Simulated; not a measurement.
## MnCo: the effect of functional

MnCo:

```
CELL_PARAMETERS angstrom
2.81503 0.00000 0.00000
0.00000 2.81503 0.00000
0.00000 0.00000 2.81503
ATOMIC_POSITIONS crystal
Co 0.50000 0.50000 0.50000
Mn 0.00000 0.00000 0.00000
```

The cell comes from a database or a generator and needn't be the stable form of this composition.

The cell isn't the ideal one: volume scaled by 0.96.

Alike in all runs:

* Program: an electronic-structure code
* Task: single point
* Potentials or basis: built-in PAW
* k mesh: 9 × 9 × 9
* Occupations: fermi-dirac, width 0.05 eV
* Spin: collinear spin, ferromagnetic start
* Starting moments: [2.0, 4.0] μB

```csv
functional,cutoff,pressure (GPa),moment (μB)
LDA,420 eV (not typed: the program's choice for these potentials),-9.8,3.95
PBEsol,420 eV (not typed: the program's choice for these potentials),-1.2,3.99
r2SCAN,500 eV (not typed: the program's choice for these potentials),?,?
```

**Question.** What does the run with functional r2SCAN give?

**Answer.** Pressure 6.2 GPa; moment 4.04 μB.

Caveats: the PAW data sets come from PBE, with cores solved anew for the run's functional, which leaves a small shift of forces and pressure; the magnetic or orbital state may not be the lowest (some runs).

Wall times with 2 atoms in the input: LDA single point, 3.8 s; PBEsol single point, 5 s; r2SCAN single point, 14 s. They ran on one thread of Intel Xeon at 2.3 GHz. Each time covers all that its run computed. The hosts were shared, and the program was a development build.
